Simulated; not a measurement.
# Te2Mo: response to equal strain of all cell vectors, part 2 of 3

Aim: apply equal strain of all cell vectors to Te2Mo from -4.5 to +4.5 %, where the shape is held and the atoms relax, and follow energy, stress and any gap.

DFT PBEsol, scalar-relativistic, plane waves, PAW. The steps go on from the part before.

## (8) The gap over the whole zone at +1.5 %

File input.yaml:

```yaml
crystal:
  lattice:
    - [3.5434411635, 0.0, 0.0]
    - [-1.7717205817, 3.0687100644, 0.0]
    - [0.0, 0.0, 17.7893201938]
  atoms:
    - { symbol: Te, position: [0.3333333333, 0.6666666667, 0.8997617956] }
    - { symbol: Te, position: [0.3333333333, 0.6666666667, 0.1002382044] }
    - { symbol: Mo, position: [0.0, 0.0, 0.0] }
basis:
  ecutwfc: 420
kpoints:
  mp_grid: { grid: [12, 12, 2] }
  band_path: { path: [VBM, CBM], npoints: 2 }
hamiltonian:
  xc: pbesol
scf:
  occupations: { method: gaussian, width: 0.02 }
output:
  forces: true
  stress: true
  eigenvalues: true
checkpoint:
  read: start.run
  write: ck
  compress: false
  write_wavefunctions: false
  write_every: 100000
```

Started as:

```
> dft run input.yaml --threads 1 --pin off --max-ram 2560MiB --backend cpu --events-out ev --progress --plain --runs-dir out
```

What it wrote:

```text
Warning: RAYON_NUM_THREADS=1 ignored (pool sized by the plan → 1); use --threads N
Engine: dft, x86_64-unknown-linux-gnu
Pseudopotentials: kind: paw
Pseudopotential: Te, paw, valence charge 16, recommended cutoff 420 eV (normal), Te.paw
Pseudopotential: Mo, paw, valence charge 14, recommended cutoff 420 eV (normal), Mo.paw
Functional definition: PBEsol
  exchange = pbesol_x
  correlation = pbesol_c
Crystal: 3 atoms, lattice volume = 193.437 Å³
Basis set: ecut = 420 eV, 3749 PW (Γ), exchange–correlation on 48×48×240 points (8 copies of the dense FFT grid, shifted against one another)
Bands: 28, of which v1, the nominal top of the filled ones, is band 23 counted from 1 (22 counted from 0)
Symmetry: 12 space group operations
Space group: P-6m2 (ITA 187), of the structure as read, at distance tolerance 5.8e-5 Å
k-points: 38 of 288 (time reversal used)
Non-local potential: Te, projectors of the file, l = 0: 2, l = 1: 2, l = 2: 2, l = 3: 2
Non-local potential: Mo, projectors of the file, l = 0: 3, l = 1: 2, l = 2: 2, l = 3: 1
PAW form: soft (Blöchl's): semilocal exchange-correlation on the pseudo side does not see the compensation charge
PAW frozen core: Te, regenerated for the run's functional, and the local potential with it (the file was generated under x = pbe(κ = 0.804, μ = 0.2195149727645171), c = pbe(β = 0.06672455060314922))
PAW frozen core: Mo, regenerated for the run's functional, and the local potential with it (the file was generated under x = pbe(κ = 0.804, μ = 0.2195149727645171), c = pbe(β = 0.06672455060314922))
PAW one-centre angular grid: Te, 590 points (default); XC on 64 Gauss nodes
PAW one-centre angular grid: Mo, 590 points (default); XC on 64 Gauss nodes
Initial density: read from a saved state, or passed on in memory by an earlier SCF of this step, an earlier step, the calling program or the single point that the run made first
Initial wavefunctions: pseudopotential atomic-orbital guess
Functional: x = pbesol(κ = 0.804, μ = 0.12345679012345678), c = pbesol(β = 0.046)
iter 1 solved again at ethr=1.92e-7 eV; its pass at ethr=3.10e-3 eV (dr2=8.84e-5 eV) is discarded
SCF iter   1: F=—  HF=-18701.260516 eV  |F-HF|=—  |Δ(HF+E_count)|=         —  Δρ=1.70e-6  dr2=1.87e-8  ethr=1.92e-7  ⟨swp⟩=4.4  Hψ=8821  notcnv=0
eigensolver tolerance schedule: the retry pair's looser diagonalisation over-reported the residual by 4730.38 of it (diagonalisation noise at 0.42 of the residual, at the tolerance the schedule requests for it); recorded, not acted on — ethr = c·dr2/N_el stays at c = 1.0e-1
preconditioner: auto → Resta (q_TF=auto, 2.147 Å⁻¹)  ε∞=3.4  [insulator: Δε(μ)=1.073 eV  Ē_g=7.276 eV  σ=0.020 eV  W_gap=1.00  n_scr=30 (ndim 8)  ℏωp=11.3 eV  f_vac=0.589  D(μ)=0.00/eV (n_scr^D=0)  ε∞_Penn≈3.4  vacuum switching on, ρ_ref=3.8e-3 e/Å³]
SCF iter   2: F=-18701.260516 eV  HF=-18701.260516 eV  |F-HF|=1.38e-10  |Δ(HF+E_count)|=   4.66e-7  Δρ=1.54e-6  dr2=1.21e-8  ethr=4.06e-11  ⟨swp⟩=8.7  Hψ=5108  notcnv=0
SCF 1 converged in 2 iterations: F = -18701.260516 eV  dr2 = 1.21e-8
NSCF: frozen V_eff on 7 k-points
NSCF: frozen V_eff on 7 k-points
NSCF: frozen V_eff on 5 k-points
NSCF: frozen V_eff on 1 k-points
NSCF: frozen V_eff on 1 k-points
NSCF: frozen V_eff on 1 k-points
NSCF: frozen V_eff on 1 k-points
NSCF: frozen V_eff on 3 k-points
SCF converged after 2 iterations
Free energy (F): -18701.260516 eV
Harris-Foulkes:  -18701.260516 eV  (|F-HF|=1.38e-10)
Internal energy: -18701.260516 eV  (E = F + TS)
E sigma→0 (E₀):  -18701.260516 eV
Fermi energy:    2.185613 eV
--- Per-component energies (eV) ---
  E_band       = -1057.845621
  E_kinetic    = 804.622808
  E_local      = -28251.080861  (includes V_loc(G=0)·N_el)
  E_nonlocal   = -469.603313
  E_hartree    = 14101.354209
  E_xc         = -429.576050
  E_vxc        = -437.367386  (∫ρ·V_xc dr)
  E_paw        = -12314.333777  (= ΣΔE_a)
  E_vpaw       = -907.128599  (= ΣTr[D̂ρ^β])
  E_aug_tail   = -0.000317  (compensation charges beyond the density's cutoff)
  E_ewald      = 7856.397853
  E_core_change = 0.958930  (= ΣΔE_core)
  E_smearing   = -0.000000  (= −TS)
  E_closure    = -0.000000  (closes the sum)
  Σ components = -18701.260516   (vs F -18701.260516, Δ=0.00e0)
--- Forces (eV/Å), atoms counted from 1 ---
  atom   1  Te     0.00000000     0.00000000    -0.00439183
  atom   2  Te    -0.00000000     0.00000000     0.00439183
  atom   3  Mo    -0.00000000    -0.00000000     0.00000000
  max |Σ_I F_I| component: 1.85e-17 eV/Å
--- Stress (GPa, compression-positive) ---
       -0.877409      -0.000000      -0.000000
       -0.000000      -0.877409       0.000000
       -0.000000       0.000000       0.012846
  P = ⅓ Tr σ = -0.5807 GPa (-5.807 kbar)
--- Band table (eV; the first three rows and the last of 38) ---
[... 4 lines left out ...]
```

Wall time 7 s (1 thread of AMD EPYC 9R45 (Zen 5), shared host); peak memory 0.52 GiB.

bands.tsv puts the valence top at k = (0.333, 0.333, 0.000) and the conduction bottom at (0.333, 0.333, 0.000) (fractions of the reciprocal vectors), 1.073 eV apart.

## (9) The cell strained by -3.0 %

File input.yaml:

```yaml
crystal:
  lattice:
    - [3.3863427868, 0.0, 0.0]
    - [-1.6931713934, 2.9326588793, 0.0]
    - [0.0, 0.0, 17.0006311212]
  atoms:
    - { symbol: Te, position: [0.3333333333, 0.6666666667, 0.8943455389] }
    - { symbol: Te, position: [0.3333333333, 0.6666666667, 0.1056544611] }
    - { symbol: Mo, position: [0.0, 0.0, 0.0] }
basis:
  ecutwfc: 420
kpoints:
  mp_grid: { grid: [12, 12, 2] }
hamiltonian:
  xc: pbesol
scf:
  occupations: { method: gaussian, width: 0.02 }
output:
  forces: true
  stress: true
  eigenvalues: true
relax:
  adjacent_minimum: "off"
  f_tol: 0.008
  max_steps: 40
```

Started as:

```
> dft run input.yaml --threads 1 --pin off --max-ram 2560MiB --backend cpu --events-out ev --progress --plain --runs-dir out
```

What it wrote, cut to the lines that bear on the results:

```text
Warning: output.stress: scf.convergence.dr2_threshold = 6.4e-8 eV (the default of a walk held to its f_tol) is looser than the 3e-10 eV advised for a printed stress (1e-10 eV for each atom of the cell: 3). What an SCF threshold leaves in a stress goes as its square root, and in the free [...]
Warning: RAYON_NUM_THREADS=1 ignored (pool sized by the plan → 1); use --threads N
[...]
Pseudopotentials: kind: paw
Pseudopotential: Te, paw, valence charge 16, recommended cutoff 420 eV (normal), Te.paw
Pseudopotential: Mo, paw, valence charge 14, recommended cutoff 420 eV (normal), Mo.paw
[...]
--- Stress (GPa, compression-positive) ---
        2.236912      -0.000000       0.000000
       -0.000000       2.236912       0.000000
        0.000000       0.000000       0.010269
  P = ⅓ Tr σ = 1.4947 GPa (14.947 kbar)
--- Band table (eV; the first three rows and the last of 38) ---
[...]
--- Relaxed structure (5 steps of the walk, 4 accepted, 0 SCFs on fresh bases) ---
  F+E_penalty+E_count = -18701.20628244 eV   max|allowed force component| = 2.976e-3 eV/Å
  atoms:
    - { symbol: Te, position: [0.3333333333333333, 0.6666666666666666, 0.8914531866455282] }
    - { symbol: Te, position: [0.3333333333333333, 0.6666666666666666, 0.10854681335447187] }
    - { symbol: Mo, position: [0.0, -2.8783559898885975e-17, 0.0] }
```

Wall time 24 s (1 thread of AMD EPYC 9R45 (Zen 5), shared host); peak memory 0.54 GiB.

The steps of the relaxation:

| step | E - E(step 1) (eV/cell) | largest force component (eV/Å) |
| --- | --- | --- |
| 1 | 0.0000 | 0.7493 |
| 2 | 0.1554 | 1.4687 |
| 3 | -0.0360 | 0.0549 |
| 4 | -0.0362 | 0.0029 |
| 5 | -0.0362 | 0.0030 |

Step 1 is the start. Step 2 was tried and not accepted.

## (10) Seeking the band edges at -3.0 %

File input.yaml:

```yaml
crystal:
  lattice:
    - [3.3863427868, 0.0, 0.0]
    - [-1.6931713934, 2.9326588793, 0.0]
    - [0.0, 0.0, 17.0006311212]
  atoms:
    - { symbol: Te, position: [0.3333333333, 0.6666666667, 0.8914531866] }
    - { symbol: Te, position: [0.3333333333, 0.6666666667, 0.1085468134] }
    - { symbol: Mo, position: [0.0, 0.0, 0.0] }
basis:
  ecutwfc: 420
kpoints:
  mp_grid: { grid: [12, 12, 2] }
  band_path: { path: [VBM, CBM], npoints: 2 }
hamiltonian:
  xc: pbesol
scf:
  occupations: { method: gaussian, width: 0.02 }
output:
  forces: true
  stress: true
  eigenvalues: true
checkpoint:
  read: start.run
  write: ck
  compress: false
  write_wavefunctions: false
  write_every: 100000
```

Started as:

```
> dft run input.yaml --threads 1 --pin off --max-ram 2560MiB --backend cpu --events-out ev --progress --plain --runs-dir out
```

What it wrote, cut to the lines that bear on the results:

```text
[...]
SCF converged after 2 iterations
Free energy (F): -18701.206282 eV
[...]
E sigma→0 (E₀):  -18701.206282 eV
Fermi energy:    3.372723 eV
[...]
--- Forces (eV/Å), atoms counted from 1 ---
  atom   1  Te     0.00000000    -0.00000000    -0.00294412
  atom   2  Te     0.00000000    -0.00000000     0.00294412
  atom   3  Mo    -0.00000000     0.00000000     0.00000000
[...]
--- Stress (GPa, compression-positive) ---
        2.236822       0.000000       0.000000
        0.000000       2.236822       0.000000
        0.000000       0.000000       0.010197
  P = ⅓ Tr σ = 1.4946 GPa (14.946 kbar)
--- Band table (eV; the first three rows and the last of 38) ---
[...]
```

Wall time 18 s (1 thread of AMD EPYC 9R45 (Zen 5), shared host); peak memory 0.51 GiB.

Valence top (0.000, -0.500, 0.417), conduction bottom (0.190, 0.190, 0.000) in fractional k; the gap is 1.006 eV.

## (11) At +3.0 %

File input.yaml:

```yaml
crystal:
  lattice:
    - [3.595807289, 0.0, 0.0]
    - [-1.7979036445, 3.1140604594, 0.0]
    - [0.0, 0.0, 18.0522165514]
  atoms:
    - { symbol: Te, position: [0.3333333333, 0.6666666667, 0.8997617956] }
    - { symbol: Te, position: [0.3333333333, 0.6666666667, 0.1002382044] }
    - { symbol: Mo, position: [0.0, 0.0, 0.0] }
basis:
  ecutwfc: 420
kpoints:
  mp_grid: { grid: [12, 12, 2] }
hamiltonian:
  xc: pbesol
scf:
  occupations: { method: gaussian, width: 0.02 }
output:
  forces: true
  stress: true
  eigenvalues: true
relax:
  adjacent_minimum: "off"
  f_tol: 0.008
  max_steps: 40
```

Started as:

```
> dft run input.yaml --threads 1 --pin off --max-ram 2560MiB --backend cpu --events-out ev --progress --plain --runs-dir out
```

What it wrote, cut to the lines that bear on the results:

```text
Warning: output.stress: scf.convergence.dr2_threshold = 6.4e-8 eV (the default of a walk held to its f_tol) is looser than the 3e-10 eV advised for a printed stress (1e-10 eV for each atom of the cell: 3). What an SCF threshold leaves in a stress goes as its square root, and in the free [...]
Warning: RAYON_NUM_THREADS=1 ignored (pool sized by the plan → 1); use --threads N
[...]
Pseudopotentials: kind: paw
Pseudopotential: Te, paw, valence charge 16, recommended cutoff 420 eV (normal), Te.paw
Pseudopotential: Mo, paw, valence charge 14, recommended cutoff 420 eV (normal), Mo.paw
[...]
--- Stress (GPa, compression-positive) ---
       -1.633005      -0.000000       0.000000
       -0.000000      -1.633005       0.000000
        0.000000       0.000000       0.017251
  P = ⅓ Tr σ = -1.0829 GPa (-10.829 kbar)
--- Band table (eV; the first three rows and the last of 38) ---
[...]
--- Relaxed structure (5 steps of the walk, 4 accepted, 0 SCFs on fresh bases) ---
  F+E_penalty+E_count = -18701.21444837 eV   max|allowed force component| = 6.218e-3 eV/Å
  atoms:
    - { symbol: Te, position: [0.3333333333333333, 0.6666666666666666, 0.9022806109413478] }
    - { symbol: Te, position: [0.3333333333333333, 0.6666666666666666, 0.09771938905865214] }
    - { symbol: Mo, position: [0.0, -2.8783559898885975e-17, 0.0] }
```

It took 27 s on 1 thread of AMD EPYC 9R45 (Zen 5), shared host; peak memory 0.58 GiB.

Step by step:

| step | energy from step 1 (eV/cell) | largest force component (eV/Å) |
| --- | --- | --- |
| 1 | 0.0000 | 0.5930 |
| 2 | 0.1898 | 1.9432 |
| 3 | -0.0268 | 0.0800 |
| 4 | -0.0273 | 0.0062 |
| 5 | -0.0273 | 0.0062 |

Step 1 is the start. Step 2 was tried and not accepted.

## (12) Variant: mp_grid.grid [15, 15, 2], hubbard.sites [{species: Mo, l: d, u_eff: 1.0}], hubbard.double_counting amf

File input.yaml:

```yaml
crystal:
  lattice:
    - [3.595807289, 0.0, 0.0]
    - [-1.7979036445, 3.1140604594, 0.0]
    - [0.0, 0.0, 18.0522165514]
  atoms:
    - { symbol: Te, position: [0.3333333333, 0.6666666667, 0.9022806109] }
    - { symbol: Te, position: [0.3333333333, 0.6666666667, 0.0977193891] }
    - { symbol: Mo, position: [0.0, 0.0, 0.0] }
basis:
  ecutwfc: 420
kpoints:
  mp_grid: { grid: [15, 15, 2] }
hamiltonian:
  xc: pbesol
  hubbard: { sites: [{ species: Mo, l: d, u_eff: 1.0 }], double_counting: amf }
scf:
  occupations: { method: gaussian, width: 0.02 }
output:
  forces: true
  eigenvalues: true
  stress: true
```

Started as:

```
> dft run input.yaml --threads 1 --pin off --max-ram 2560MiB --backend cpu --events-out ev --progress --plain --runs-dir out
```

What it wrote, cut to the lines that bear on the results:

```text
Warning: RAYON_NUM_THREADS=1 ignored (pool sized by the plan → 1); use --threads N
Te: projections on atomic orbitals take those of the free atom [Kr] 4d10 5s2 5p4, of charge +0.00 (hamiltonian.pseudopotentials.projection_atoms); the dataset's partial waves leave at most 7.8e-6 of an orbital's norm unspanned inside its sphere
[...]
--- Forces (eV/Å), atoms counted from 1 ---
  atom   1  Te     0.00000000     0.00000000    -0.00752555
  atom   2  Te     0.00000000     0.00000000     0.00752555
  atom   3  Mo     0.00000000     0.00000000     0.00000000
[...]
--- Stress (GPa, compression-positive) ---
       -1.629184       0.000000       0.000000
       -0.000000      -1.629184       0.000000
        0.000000       0.000000       0.020906
  P = ⅓ Tr σ = -1.0792 GPa (-10.792 kbar)
--- Band table (eV; the first three rows and the last of 54) ---
[...]
Occupation matrices written to <dir>
```

Wall time 11 s (1 thread of AMD EPYC 9R45 (Zen 5), shared host); peak memory 0.72 GiB.

```csv
run,ending,energy change,pressure (GPa),gap (eV),force (eV/Å),cycles,time
step 11,converged,0,-1.1,0.96,0.01,-,27 s
variant,converged,-0.3 meV/atom (U changed: no physical gain or loss),-1.1,0.94,0.01,9,11 s
```

Changing the k-point mesh and Hubbard U hardly moves the energy: -0.3 meV/atom.

## (13) The gap over the whole zone at +3.0 %

File input.yaml:

```yaml
crystal:
  lattice:
    - [3.595807289, 0.0, 0.0]
    - [-1.7979036445, 3.1140604594, 0.0]
    - [0.0, 0.0, 18.0522165514]
  atoms:
    - { symbol: Te, position: [0.3333333333, 0.6666666667, 0.9022806109] }
    - { symbol: Te, position: [0.3333333333, 0.6666666667, 0.0977193891] }
    - { symbol: Mo, position: [0.0, 0.0, 0.0] }
basis:
  ecutwfc: 420
kpoints:
  mp_grid: { grid: [12, 12, 2] }
  band_path: { path: [VBM, CBM], npoints: 2 }
hamiltonian:
  xc: pbesol
scf:
  occupations: { method: gaussian, width: 0.02 }
output:
  forces: true
  stress: true
  eigenvalues: true
checkpoint:
  read: start.run
  write: ck
  compress: false
  write_wavefunctions: false
  write_every: 100000
```

Started as:

```
> dft run input.yaml --threads 1 --pin off --max-ram 2560MiB --backend cpu --events-out ev --progress --plain --runs-dir out
```

What it wrote, cut to the lines that bear on the results:

```text
[...]
SCF converged after 2 iterations
Free energy (F): -18701.214448 eV
[...]
E sigma→0 (E₀):  -18701.214448 eV
Fermi energy:    1.787277 eV
[...]
--- Forces (eV/Å), atoms counted from 1 ---
  atom   1  Te    -0.00000000     0.00000000    -0.00618228
  atom   2  Te    -0.00000000     0.00000000     0.00618228
  atom   3  Mo     0.00000000     0.00000000     0.00000000
[...]
--- Stress (GPa, compression-positive) ---
       -1.633121       0.000000       0.000000
        0.000000      -1.633121       0.000000
        0.000000       0.000000       0.017186
  P = ⅓ Tr σ = -1.0830 GPa (-10.830 kbar)
--- Band table (eV; the first three rows and the last of 38) ---
[...]
```

It took 7.4 s on 1 thread of AMD EPYC 9R45 (Zen 5), shared host; peak memory 0.53 GiB.

bands.tsv puts the valence top at k = (0.333, 0.333, 0.000) and the conduction bottom at (0.333, 0.333, 0.000) (fractions of the reciprocal vectors), 0.957 eV apart.

(Part 2 of 3 ends here.)
